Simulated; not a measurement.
# ZnS (P6_3mc): from the listed cell to zero pressure

Aim: the volume at which the pressure of ZnS (P6_3mc) vanishes.

Computed with an electronic-structure code (DFT r²SCAN, scalar-relativistic, plane waves, PAW, unless a step's input says otherwise).

## Step 1: The system as given

It takes space group P6_3mc (No. 186, hexagonal). Conventional cell: a = 3.811 Å, b = 3.811 Å, c = 6.234 Å, α = 90.00°, β = 90.00°, γ = 120.00°. Around Zn (site symmetry 3m) lie 4 S at 2.31 to 2.40 Å. S (site symmetry 3m) is surrounded by 4 Zn at 2.31 to 2.40 Å.

Coordinates:

```
Zn S
1.0
     3.81100    0.00000    0.00000
    -1.90550    3.30042    0.00000
     0.00000    0.00000    6.23400
Zn S
2 2
Direct
  0.33333 0.66667 0.00000
  0.66667 0.33333 0.50000
  0.33333 0.66667 0.38500
  0.66667 0.33333 0.88500
```

## Step 2: First run, at the start cell

input.yaml

```yaml
crystal:
  lattice:
    - [3.811, 0.0, 0.0]
    - [-1.9055, 3.3004228138, 0.0]
    - [0.0, 0.0, 6.234]
  atoms:
    - { symbol: Zn, position: [0.3333333333, 0.6666666667, 0.0] }
    - { symbol: Zn, position: [0.6666666667, 0.3333333333, 0.5] }
    - { symbol: S, position: [0.3333333333, 0.6666666667, 0.385] }
    - { symbol: S, position: [0.6666666667, 0.3333333333, 0.885] }
basis:
  ecutwfc: 420
  ecutrho_ratio: 4
kpoints:
  mp_grid: { grid: [6, 6, 4] }
hamiltonian:
  xc: pbe
scf:
  occupations: { method: gaussian, width: 0.05 }
output:
  forces: true
  stress: true
  eigenvalues: true
relax:
  f_tol: 0.03
  max_steps: 60
  cell: { stress_tol: 0.3 }
```

Started as:

```
dft run input.yaml --threads 1 --pin off --max-ram 2560MiB --backend cpu --events-out ev --progress --plain --runs-dir out
```

Output:

```text
Warning: RAYON_NUM_THREADS=1 ignored (pool sized by the plan → 1); use --threads N
Engine: dft, x86_64-unknown-linux-gnu
Pseudopotentials: kind: paw
Pseudopotential: Zn, paw, valence charge 12, recommended cutoff 420 eV (normal), Zn.paw
Pseudopotential: S, paw, valence charge 6, recommended cutoff 420 eV (normal), S.paw
Functional definition: PBE
  parameter kappa = 0.804
  parameter beta = 0.06672455060314922
  exchange = pbe_x(kappa = kappa, mu = beta*pi^2/3)
  correlation = pbe_c(beta = beta)
Crystal: 4 atoms, lattice volume = 78.411 Å³
Basis set: ecut = 420 eV, 1521 PW (Γ), exchange–correlation on 54×54×90 points (8 copies of the dense FFT grid, shifted against one another)
Bands: 22, of which v1, the nominal top of the filled ones, is band 18 counted from 1 (17 counted from 0)
Symmetry: 12 space group operations
Space group: P63mc (ITA 186), of the structure as read, at distance tolerance 4.3e-5 Å
k-points: 21 of 144 (time reversal used)
Non-local potential: Zn, projectors of the file, l = 0: 2, l = 1: 2, l = 2: 3, l = 3: 1
Non-local potential: S, projectors of the file, l = 0: 2, l = 1: 2, l = 2: 2
PAW form: soft (Blöchl's): semilocal exchange-correlation on the pseudo side does not see the compensation charge
PAW one-centre angular grid: Zn, 590 points (default); XC on 64 Gauss nodes
PAW one-centre angular grid: S, 110 points (default); XC on 64 Gauss nodes
Initial density: superposition of atomic densities (neutral atoms: chi_scale 0, normalization atom), corrected by the library's trained network
Initial wavefunctions: pseudopotential atomic-orbital guess
Functional: x = pbe(κ = 0.804, μ = 0.2195149727645171), c = pbe(β = 0.06672455060314922)
SCF iter   1: F=—  HF=-8445.417170 eV  |F-HF|=—  |Δ(HF+E_count)|=         —  Δρ=4.69e-4  dr2=1.34e-4  ethr=1.77e-3  ⟨swp⟩=5.8  Hψ=2221  notcnv=0
preconditioner: auto → Resta (q_TF=auto, 2.396 Å⁻¹)  ε∞=6.6  [insulator: Δε(μ)=2.242 eV  Ē_g=10.668 eV  σ=0.050 eV  W_gap=1.00  n_scr=22 (ndim 8)  ℏωp=25.2 eV  f_vac=0.040  D(μ)=0.00/eV (n_scr^D=0)  ε∞_Penn≈6.6]
SCF iter   2: F=—  HF=-8445.417357 eV  |F-HF|=—  |Δ(HF+E_count)|=   1.87e-4  Δρ=4.00e-4  dr2=9.49e-5  ethr=3.72e-7  ⟨swp⟩=2.6  Hψ=1076  notcnv=0
SCF iter   3: F=—  HF=-8445.417378 eV  |F-HF|=—  |Δ(HF+E_count)|=   2.11e-5  Δρ=1.16e-4  dr2=9.49e-6  ethr=2.64e-7  ⟨swp⟩=2.0  Hψ=798  notcnv=0
SCF iter   4: F=—  HF=-8445.417388 eV  |F-HF|=—  |Δ(HF+E_count)|=   1.02e-5  Δρ=7.06e-5  dr2=4.45e-6  ethr=2.63e-8  ⟨swp⟩=2.0  Hψ=840  notcnv=0
SCF iter   5: F=—  HF=-8445.417387 eV  |F-HF|=—  |Δ(HF+E_count)|=   6.84e-7  Δρ=2.74e-5  dr2=4.89e-7  ethr=1.24e-8  ⟨swp⟩=2.0  Hψ=757  notcnv=0
SCF iter   6: F=-8445.417388 eV  HF=-8445.417388 eV  |F-HF|=4.18e-9  |Δ(HF+E_count)|=   2.31e-7  Δρ=1.18e-5  dr2=8.39e-8  ethr=2.78e-10  ⟨swp⟩=2.5  Hψ=1855  notcnv=0
SCF 1 converged in 6 iterations: F = -8445.417388 eV  dr2 = 8.39e-8
relax step   1: F+E_penalty+E_count = -8445.41738760 eV  Δ(F+E_penalty+E_count) = +0.000e0 eV  max|allowed force component| = 3.207e-1 eV/Å  Δτ_max = 0.0000 Å  P = +2.342 GPa  Ω = 78.411 Å³  (6 SCF iters, dr2 threshold 1.00e-7 eV, accepted)
Crystal: 4 atoms, lattice volume = 79.794 Å³
Basis set: ecut = 420 eV, 1545 PW (Γ), exchange–correlation on 54×54×90 points (8 copies of the dense FFT grid, shifted against one another)
Initial density: handed on by an earlier stage of this run
Initial wavefunctions: those handed on with the density
iter 1 solved again at ethr=2.88e-6 eV; its pass at ethr=3.10e-3 eV (dr2=1.04e-3 eV) is discarded
SCF iter   1: F=—  HF=-8445.441279 eV  |F-HF|=—  |Δ(HF+E_count)|=         —  Δρ=1.39e-3  dr2=9.96e-4  ethr=2.88e-6  ⟨swp⟩=2.0  Hψ=2805  notcnv=0
preconditioner: auto → Resta (q_TF=auto, 2.389 Å⁻¹)  ε∞=6.5  [insulator: Δε(μ)=2.155 eV  Ē_g=10.589 eV  σ=0.050 eV  W_gap=1.00  n_scr=22 (ndim 8)  ℏωp=24.9 eV  f_vac=0.043  D(μ)=0.00/eV (n_scr^D=0)  ε∞_Penn≈6.5]
SCF iter   2: F=—  HF=-8445.441091 eV  |F-HF|=—  |Δ(HF+E_count)|=   1.88e-4  Δρ=6.84e-4  dr2=2.83e-4  ethr=2.77e-6  ⟨swp⟩=2.0  Hψ=798  notcnv=0
SCF iter   3: F=—  HF=-8445.441029 eV  |F-HF|=—  |Δ(HF+E_count)|=   6.19e-5  Δρ=3.87e-4  dr2=6.94e-5  ethr=7.86e-7  ⟨swp⟩=2.0  Hψ=778  notcnv=0
SCF iter   4: F=—  HF=-8445.441005 eV  |F-HF|=—  |Δ(HF+E_count)|=   2.41e-5  Δρ=1.02e-4  dr2=1.21e-5  ethr=1.93e-7  ⟨swp⟩=2.0  Hψ=798  notcnv=0
SCF iter   5: F=—  HF=-8445.441012 eV  |F-HF|=—  |Δ(HF+E_count)|=   6.48e-6  Δρ=2.55e-5  dr2=8.20e-7  ethr=3.37e-8  ⟨swp⟩=2.8  Hψ=879  notcnv=0
SCF iter   6: F=-8445.441013 eV  HF=-8445.441013 eV  |F-HF|=1.17e-7  |Δ(HF+E_count)|=   1.32e-6  Δρ=6.95e-6  dr2=5.40e-8  ethr=1.11e-9  ⟨swp⟩=5.2  Hψ=2115  notcnv=0
SCF 2 converged in 6 iterations: F = -8445.441013 eV  dr2 = 5.40e-8
relax step   2: F+E_penalty+E_count = -8445.44101297 eV  Δ(F+E_penalty+E_count) = -2.363e-2 eV  max|allowed force component| = 2.212e-1 eV/Å  Δτ_max = 0.0116 Å  P = +0.945 GPa  Ω = 79.794 Å³  energy of the carried Pulay correction = -5.847e-4 eV  (6 SCF iters, dr2 threshold 4.00e-7 eV, accepted)
Crystal: 4 atoms, lattice volume = 80.854 Å³
Basis set: ecut = 420 eV, 1581 PW (Γ), exchange–correlation on 54×54×90 points (8 copies of the dense FFT grid, shifted against one another)
iter 1 solved again at ethr=5.24e-6 eV; its pass at ethr=3.10e-3 eV (dr2=1.89e-3 eV) is discarded
SCF iter   1: F=—  HF=-8445.453720 eV  |F-HF|=—  |Δ(HF+E_count)|=         —  Δρ=1.99e-3  dr2=1.91e-3  ethr=5.24e-6  ⟨swp⟩=2.0  Hψ=2871  notcnv=0
preconditioner: auto → Resta (q_TF=auto, 2.384 Å⁻¹)  ε∞=6.5  [insulator: Δε(μ)=2.071 eV  Ē_g=10.528 eV  σ=0.050 eV  W_gap=1.00  n_scr=22 (ndim 8)  ℏωp=24.8 eV  f_vac=0.043  D(μ)=0.00/eV (n_scr^D=0)  ε∞_Penn≈6.5]
SCF iter   2: F=—  HF=-8445.453260 eV  |F-HF|=—  |Δ(HF+E_count)|=   4.60e-4  Δρ=9.95e-4  dr2=5.22e-4  ethr=5.24e-6  ⟨swp⟩=2.0  Hψ=770  notcnv=0
SCF iter   3: F=—  HF=-8445.453207 eV  |F-HF|=—  |Δ(HF+E_count)|=   5.26e-5  Δρ=3.46e-4  dr2=5.96e-5  ethr=1.45e-6  ⟨swp⟩=2.0  Hψ=758  notcnv=0
SCF iter   4: F=—  HF=-8445.453126 eV  |F-HF|=—  |Δ(HF+E_count)|=   8.10e-5  Δρ=1.31e-4  dr2=1.59e-5  ethr=1.66e-7  ⟨swp⟩=2.0  Hψ=798  notcnv=0
SCF iter   5: F=—  HF=-8445.453129 eV  |F-HF|=—  |Δ(HF+E_count)|=   2.74e-6  Δρ=3.90e-5  dr2=1.95e-6  ethr=4.41e-8  ⟨swp⟩=2.3  Hψ=828  notcnv=0
SCF iter   6: F=-8445.453131 eV  HF=-8445.453131 eV  |F-HF|=1.34e-7  |Δ(HF+E_count)|=   1.50e-6  Δρ=8.54e-6  dr2=1.01e-7  ethr=1.11e-9  ⟨swp⟩=5.8  Hψ=2139  notcnv=0
SCF 3 converged in 6 iterations: F = -8445.453131 eV  dr2 = 1.01e-7
relax step   3: F+E_penalty+E_count = -8445.45313080 eV  Δ(F+E_penalty+E_count) = -1.212e-2 eV  max|allowed force component| = 3.309e-2 eV/Å  Δτ_max = 0.0186 Å  P = -0.084 GPa  Ω = 80.854 Å³  energy of the carried Pulay correction = -1.025e-3 eV  (6 SCF iters, dr2 threshold 4.00e-7 eV, accepted)
Crystal: 4 atoms, lattice volume = 80.757 Å³
iter 1 solved again at ethr=1.09e-7 eV; its pass at ethr=3.10e-3 eV (dr2=3.94e-5 eV) is discarded
SCF iter   1: F=—  HF=-8445.453532 eV  |F-HF|=—  |Δ(HF+E_count)|=         —  Δρ=2.57e-4  dr2=4.38e-5  ethr=1.09e-7  ⟨swp⟩=3.6  Hψ=2780  notcnv=0
preconditioner: auto → Resta (q_TF=auto, 2.385 Å⁻¹)  ε∞=6.5  [insulator: Δε(μ)=2.078 eV  Ē_g=10.531 eV  σ=0.050 eV  W_gap=1.00  n_scr=22 (ndim 8)  ℏωp=24.8 eV  f_vac=0.041  D(μ)=0.00/eV (n_scr^D=0)  ε∞_Penn≈6.5]
SCF iter   2: F=—  HF=-8445.453455 eV  |F-HF|=—  |Δ(HF+E_count)|=   7.75e-5  Δρ=1.30e-4  dr2=1.18e-5  ethr=1.09e-7  ⟨swp⟩=2.0  Hψ=793  notcnv=0
SCF iter   3: F=—  HF=-8445.453452 eV  |F-HF|=—  |Δ(HF+E_count)|=   2.56e-6  Δρ=3.19e-5  dr2=4.77e-7  ethr=3.28e-8  ⟨swp⟩=2.0  Hψ=790  notcnv=0
SCF iter   4: F=—  HF=-8445.453452 eV  |F-HF|=—  |Δ(HF+E_count)|=   5.66e-8  Δρ=2.17e-5  dr2=2.43e-7  ethr=7.24e-10  ⟨swp⟩=5.9  Hψ=2250  notcnv=0
SCF iter   5: F=-8445.453452 eV  HF=-8445.453452 eV  |F-HF|=1.10e-8  |Δ(HF+E_count)|=   1.03e-7  Δρ=2.82e-6  dr2=8.58e-9  ethr=6.74e-10  ⟨swp⟩=4.8  Hψ=1914  notcnv=0
SCF 4 converged in 5 iterations: F = -8445.453452 eV  dr2 = 8.58e-9
relax step   4: F+E_penalty+E_count = -8445.45345207 eV  Δ(F+E_penalty+E_count) = -3.213e-4 eV  max|allowed force component| = 3.168e-4 eV/Å  Δτ_max = 0.0022 Å  P = -0.005 GPa  Ω = 80.757 Å³  energy of the carried Pulay correction = -9.854e-4 eV  (5 SCF iters, dr2 threshold 2.61e-7 eV, accepted)
Initial wavefunctions: pseudopotential atomic-orbital guess (no wavefunctions were taken with the density)
iter 1 solved again at ethr=1.57e-7 eV; its pass at ethr=3.10e-3 eV (dr2=5.66e-5 eV) is discarded
SCF iter   1: F=—  HF=-8445.452971 eV  |F-HF|=—  |Δ(HF+E_count)|=         —  Δρ=2.77e-4  dr2=1.84e-6  ethr=1.57e-7  ⟨swp⟩=3.0  Hψ=3498  notcnv=0
preconditioner: auto → Resta (q_TF=auto, 2.385 Å⁻¹)  ε∞=6.5  [insulator: Δε(μ)=2.079 eV  Ē_g=10.531 eV  σ=0.050 eV  W_gap=1.00  n_scr=22 (ndim 8)  ℏωp=24.8 eV  f_vac=0.041  D(μ)=0.00/eV (n_scr^D=0)  ε∞_Penn≈6.5]
SCF iter   2: F=—  HF=-8445.454041 eV  |F-HF|=—  |Δ(HF+E_count)|=   1.07e-3  Δρ=1.53e-4  dr2=2.06e-6  ethr=5.12e-9  ⟨swp⟩=2.0  Hψ=822  notcnv=0
SCF iter   3: F=—  HF=-8445.454369 eV  |F-HF|=—  |Δ(HF+E_count)|=   3.27e-4  Δρ=5.55e-5  dr2=7.58e-8  ethr=5.12e-9  ⟨swp⟩=2.0  Hψ=748  notcnv=0
SCF iter   4: F=—  HF=-8445.454429 eV  |F-HF|=—  |Δ(HF+E_count)|=   6.06e-5  Δρ=2.57e-6  dr2=2.46e-9  ethr=2.11e-10  ⟨swp⟩=2.0  Hψ=840  notcnv=0
SCF iter   5: F=-8445.454429 eV  HF=-8445.454429 eV  |F-HF|=1.41e-8  |Δ(HF+E_count)|=   2.85e-8  Δρ=1.51e-6  dr2=5.20e-10  ethr=4.00e-12  ⟨swp⟩=4.6  Hψ=1747  notcnv=0
SCF 5 converged in 5 iterations: F = -8445.454429 eV  dr2 = 5.20e-10
relax step   5: F+E_penalty+E_count = -8445.45442939 eV  Δ(F+E_penalty+E_count) = -9.773e-4 eV  max|allowed force component| = 2.924e-4 eV/Å  Δτ_max = 0.0000 Å  P = -0.007 GPa  Ω = 80.757 Å³  stress off target by 1.80e-2 GPa  SCF on the basis re-selected at this cell (its energy is not comparable with the rows above)  (5 SCF iters)
basis re-selected at this cell: Δ(F+E_penalty+E_count) = -9.773e-4 eV, ΔP = -0.002 GPa vs the last step (what re-selecting the basis moved, of the pressure what is left beyond the Pulay correction that the steps carried, after the strain that the cell walked since its last selection, with what the two solves' SCF thresholds leave and, on support functions, any second-order correction that the steps lacked; it is no measure of the basis error at this ecutwfc). This SCF's stress stands 1.80e-2 GPa from its target on what of the cell is left free (relax.cell.stress_tol is 3.00e-1 GPa) and its largest allowed force component is 2.92e-4 eV/Å (relax.f_tol is 3.00e-2 eV/Å): within both
SCF converged after 5 iterations
Free energy (F): -8445.454429 eV
Harris-Foulkes:  -8445.454429 eV  (|F-HF|=1.41e-8)
Internal energy: -8445.454429 eV  (E = F + TS)
E sigma→0 (E₀):  -8445.454429 eV
Fermi energy:    6.547267 eV
--- Per-component energies (eV) ---
  E_band       = 2.315801
  E_kinetic    = 475.641674
  E_local      = -4118.120338  (includes V_loc(G=0)·N_el)
  E_nonlocal   = 1285.957585
  E_hartree    = 1721.466919
  E_xc         = -468.197428
  E_vxc        = -278.300170  (∫ρ·V_xc dr)
  E_paw        = -4857.670248  (= ΣΔE_a)
  E_vpaw       = -805.797455  (= ΣTr[D̂ρ^β])
  E_aug_tail   = -0.000705  (compensation charges beyond the density's cutoff)
  E_ewald      = -2484.531889
  E_smearing   = -0.000000  (= −TS)
  E_closure    = 0.000000  (closes the sum)
  Σ components = -8445.454429   (vs F -8445.454429, Δ=0.00e0)
--- Forces (eV/Å), atoms counted from 1 ---
  atom   1  Zn     0.00000000    -0.00000000     0.00029267
  atom   2  Zn     0.00000000     0.00000000     0.00029267
  atom   3  S      0.00000000    -0.00000000    -0.00029217
  atom   4  S      0.00000000     0.00000000    -0.00029217
  max |Σ_I F_I| component: 9.95e-7 eV/Å
--- Stress (GPa, compression-positive) ---
       -0.018001       0.000000       0.000000
        0.000000      -0.018001       0.000000
        0.000000       0.000000       0.014900
  P = ⅓ Tr σ = -0.0070 GPa (-0.070 kbar)
--- Band table (eV; the first three rows and the last of 21) ---
  k-point 0: bands = ["-7.4996", "-6.6084", "-0.7449", "-0.7330", "-0.7330", "-0.6546", "-0.6546", "-0.3140", "-0.3140", "-0.2417", "-0.2417", "-0.0893", "0.3441", "4.6511", "4.6511", "5.4357", "5.5076", "5.5076", "7.5861", "8.5507", "11.8101", "11.8101"]
  k-point 1: bands = ["-7.3861", "-6.7595", "-0.7487", "-0.7250", "-0.7250", "-0.6698", "-0.6698", "-0.4988", "-0.3007", "-0.3007", "-0.2495", "-0.2495", "1.2361", "4.3535", "4.7675", "4.7675", "5.3719", "5.3719", "8.4824", "8.6989", "11.7584", "11.9046"]
  k-point 2: bands = ["-7.0912", "-7.0912", "-0.7114", "-0.7114", "-0.7009", "-0.7009", "-0.7009", "-0.7009", "-0.2724", "-0.2724", "-0.2724", "-0.2724", "2.7068", "2.7068", "5.0601", "5.0601", "5.0601", "5.0601", "8.9772", "8.9772", "12.2477", "12.2477"]
  k-point 20: bands = ["-6.3758", "-6.3758", "-0.6082", "-0.6082", "-0.5762", "-0.5762", "-0.3763", "-0.3763", "-0.3120", "-0.3120", "0.0354", "0.0354", "0.8876", "0.8876", "2.5913", "2.5913", "4.2178", "4.2178", "9.9644", "9.9644", "11.8524", "11.8524"]
--- Relaxed structure (4 steps of the walk, 4 accepted, 1 SCFs on fresh bases) ---
  F+E_penalty+E_count = -8445.45442939 eV   max|allowed force component| = 2.924e-4 eV/Å   (the final SCF, on the basis selected at the relaxed cell)
  cell:  # Å, volume = 80.7569 Å³
    - [3.8462887776217425, 0.0, -1.9097234403473572e-86]
    - [-1.9231443888108712, 3.3309837917114247, 9.548617201736786e-87]
    - [-3.1239086662728936e-86, 0.0, 6.303257893061004]
  atoms:
    - { symbol: Zn, position: [0.3333333333333333, 0.6666666666666666, 0.005196116678494169] }
    - { symbol: Zn, position: [0.6666666666666666, 0.3333333333333333, 0.5051961166784941] }
    - { symbol: S, position: [0.3333333333333333, 0.6666666666666666, 0.3798038833215059] }
    - { symbol: S, position: [0.6666666666666666, 0.3333333333333333, 0.8798038833215057] }
```

It took 37 s on 1 thread of Intel Xeon at 2.50GHz (Skylake/Cascade Lake), shared host; peak memory 0.35 GiB.

How the relaxation went:

| step | energy from step 1 (meV/atom) | largest force component (eV/Å) | pressure (GPa) | volume (Å³/atom) |
| --- | --- | --- | --- | --- |
| 1 | 0.0 | 0.321 | 2.34 | 19.603 |
| 2 | -5.9 | 0.221 | 0.95 | 19.949 |
| 3 | -8.9 | 0.033 | -0.08 | 20.213 |
| 4 | -9.0 | 0.000 | -0.01 | 20.189 |
| 5 | -9.3 | 0.000 | -0.01 | 20.189 |

Step 1 is the start. Step 5 repeats the geometry before it on a plane-wave basis chosen anew for the final cell, which shifts the energy by -0.2 meV/atom. The run keeps the 12 symmetry operations that it found, so it can't reach a distortion that breaks them.

This gives: volume 20.189 Å³/atom, pressure -0.01 GPa, gap on the mesh 2.08 eV.

(Part 1 of 3 ends here.)
